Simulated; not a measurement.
# TiO2: the cost of one run

Program: an electronic-structure code. Level of theory: DFT PBE+U, scalar-relativistic, plane waves, PAW. These are calculated values, not measurements.

### 1 The system as given

The structure is orthorhombic, space group Pbcn (No. 60). Conventional cell: a = 4.545 Å, b = 5.520 Å, c = 4.909 Å, α = 90.00°, β = 90.00°, γ = 90.00°. Ti (site symmetry 2) is surrounded by 6 O at 1.88 to 2.09 Å. O (site symmetry 1) has 3 Ti at 1.88 to 2.09 Å as nearest neighbours.

Coordinates:

```cif
data_structure
_symmetry_space_group_name_H-M 'Pbcn'
_symmetry_Int_Tables_number 60
_cell_length_a 4.5453
_cell_length_b 5.5196
_cell_length_c 4.9092
_cell_angle_alpha 90.000
_cell_angle_beta 90.000
_cell_angle_gamma 90.000
_cell_volume 123.16
loop_
_atom_site_label
_atom_site_type_symbol
_atom_site_symmetry_multiplicity
_atom_site_Wyckoff_symbol
_atom_site_fract_x
_atom_site_fract_y
_atom_site_fract_z
_atom_site_occupancy
Ti1 Ti 4 c 0.50000 0.67299 0.75000 1
O1 O 8 d 0.72855 0.61828 0.08135 1
```

The structure comes from the Materials Project (structure only).

(A quick probe on a coarse mesh, which set the mesh and smearing, is not shown.)

### 3 The relaxation

Contents of input.yaml:

```yaml
crystal:
  lattice:
    - [4.54534955, 0.0, 0.0]
    - [0.0, 5.51961944, 0.0]
    - [0.0, 0.0, 4.90919686]
  atoms:
    - { symbol: Ti, position: [0.5, 0.67299093, 0.75] }
    - { symbol: Ti, position: [0.0, 0.82700907, 0.25] }
    - { symbol: Ti, position: [0.5, 0.32700907, 0.25] }
    - { symbol: Ti, position: [0.0, 0.17299093, 0.75] }
    - { symbol: O, position: [0.72854938, 0.61827536, 0.08135092] }
    - { symbol: O, position: [0.22854938, 0.88172464, 0.91864908] }
    - { symbol: O, position: [0.77145062, 0.88172464, 0.58135092] }
    - { symbol: O, position: [0.27145062, 0.61827536, 0.41864908] }
    - { symbol: O, position: [0.72854938, 0.38172464, 0.58135092] }
    - { symbol: O, position: [0.22854938, 0.11827536, 0.41864908] }
    - { symbol: O, position: [0.77145062, 0.11827536, 0.08135092] }
    - { symbol: O, position: [0.27145062, 0.38172464, 0.91864908] }
basis:
  ecutwfc: 420
kpoints:
  mp_grid: { grid: [6, 4, 6] }
hamiltonian:
  xc: pbe
  hubbard: { sites: [{ species: Ti, l: d, u_eff: 4.0 }] }
scf:
  occupations: { method: gaussian, width: 0.02 }
output:
  forces: true
  stress: true
  eigenvalues: true
  write_density: true
  write_potential: true
  elf: true
  volumetric_format: npy
relax:
  adjacent_minimum: "off"
  f_tol: 0.005
  max_steps: 80
  cell: { stress_tol: 0.05 }
```

Launch:

```sh
$ dft run input.yaml --threads 8 --pin off --max-ram 22528MiB --backend cpu --events-out ev --progress --plain --runs-dir out
```

**Question.** How long does this run take on 8 threads of an x86-64 CPU, shared host, and how much memory does it need?

About 29 s, with a peak of 1 GiB.
